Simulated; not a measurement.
**CaIn4Pd: a trial structure relaxed**

Aim: relax CaIn4Pd from this start, structure listed in a database for this formula (Cmcm, No. 63), and see where it ends.

Method: DFT PBE, scalar-relativistic, plane waves, PAW.

**1. The structure to begin with**

The structure is orthorhombic, space group Cmcm (No. 63). Conventional cell: a = 4.505 Å, b = 16.755 Å, c = 7.546 Å, α = 90.00°, β = 90.00°, γ = 90.00°. Ca (site symmetry m2m) is surrounded by 11 In at 3.24 to 3.63 Å and 2 Pd at 3.33 Å. In (site symmetry m) is surrounded by 3 Pd at 2.72 to 2.81 Å and 2 In at 3.03 to 3.09 Å. In (site symmetry m2m) is surrounded by 1 Pd at 2.69 Å and 4 In at 3.14 Å and 1 Ca at 3.24 Å. In (site symmetry 2/m) has 6 In at 3.09 to 3.14 Å in its first shell of neighbours. Pd (site symmetry m2m) has 7 In at 2.69 to 2.81 Å in its first shell of neighbours.

As a file:

```
CELL_PARAMETERS angstrom
2.25258 -8.37760 0.00000
2.25258 8.37760 0.00000
0.00000 0.00000 7.54606
ATOMIC_POSITIONS crystal
Ca 0.12760 0.87240 0.75000
Ca 0.87240 0.12760 0.25000
In 0.31694 0.68306 0.95059
In 0.68306 0.31694 0.04941
In 0.68306 0.31694 0.45059
In 0.31694 0.68306 0.54941
In 0.93423 0.06577 0.75000
In 0.06577 0.93423 0.25000
In 0.50000 0.50000 0.00000
In 0.50000 0.50000 0.50000
Pd 0.77373 0.22627 0.75000
Pd 0.22627 0.77373 0.25000
```

**2. Quick check of gap, pressure and forces**

input.yaml reads:

```yaml
crystal:
  lattice:
    - [2.2525844, -8.37760044, 0.0]
    - [2.2525844, 8.37760044, 0.0]
    - [0.0, 0.0, 7.54605677]
  atoms:
    - { symbol: Ca, position: [0.12760363, 0.87239637, 0.75] }
    - { symbol: Ca, position: [0.87239637, 0.12760363, 0.25] }
    - { symbol: In, position: [0.31694068, 0.68305932, 0.95058659] }
    - { symbol: In, position: [0.68305932, 0.31694068, 0.04941341] }
    - { symbol: In, position: [0.68305932, 0.31694068, 0.45058659] }
    - { symbol: In, position: [0.31694068, 0.68305932, 0.54941341] }
    - { symbol: In, position: [0.93423394, 0.06576606, 0.75] }
    - { symbol: In, position: [0.06576606, 0.93423394, 0.25] }
    - { symbol: In, position: [0.5, 0.5, 0.0] }
    - { symbol: In, position: [0.5, 0.5, 0.5] }
    - { symbol: Pd, position: [0.77373301, 0.22626699, 0.75] }
    - { symbol: Pd, position: [0.22626699, 0.77373301, 0.25] }
basis:
  ecutwfc: 420
kpoints:
  mp_grid: { grid: [4, 4, 4] }
hamiltonian:
  xc: pbe
scf:
  occupations: { method: gaussian, width: 0.1 }
  lower_state_search: "off"
output:
  forces: true
  stress: true
  eigenvalues: true
```

Run with:

```
> dft run input.yaml --threads 1 --pin off --max-ram 2560MiB --backend cpu --events-out ev --progress --plain --runs-dir out
```

What it wrote (excerpt; [...] marks lines left out):

```text
[...]
SCF converged after 8 iterations
Free energy (F): -62367.353630 eV
[...]
E sigma→0 (E₀):  -62367.338463 eV
Entropy (-TS):   -0.030336 eV (-2.528 meV/atom)
Fermi energy:    11.215048 eV
[...]
--- Forces (eV/Å), atoms counted from 1 ---
  atom   1  Ca     0.00000000     0.01972239     0.00000000
  atom   2  Ca     0.00000000    -0.01972239     0.00000000
  atom   3  In     0.00000000    -0.05976992     0.04269530
  atom   4  In     0.00000000     0.05976992    -0.04269530
  atom   5  In     0.00000000     0.05976992     0.04269530
  atom   6  In    -0.00000000    -0.05976992    -0.04269530
  atom   7  In     0.00000000    -0.18060830     0.00000000
  atom   8  In     0.00000000     0.18060830     0.00000000
[...]
--- Stress (GPa, compression-positive) ---
        2.036037       0.000000       0.000000
        0.000000       1.648133       0.000000
        0.000000       0.000000       2.086073
  P = ⅓ Tr σ = 1.9234 GPa (19.234 kbar)
--- Band table (eV; the first three rows and the last of 21) ---
[...]
```

Run time: 40 s. Hardware: 1 thread of Arm Neoverse V1, shared host; peak memory 0.81 GiB.

Read-out: pressure 1.9 GPa, largest force 0.18 eV/Å, gap on this mesh none (metal). By this gap the next run takes a mesh of 10×10×6.

[end of part 1 of 3]
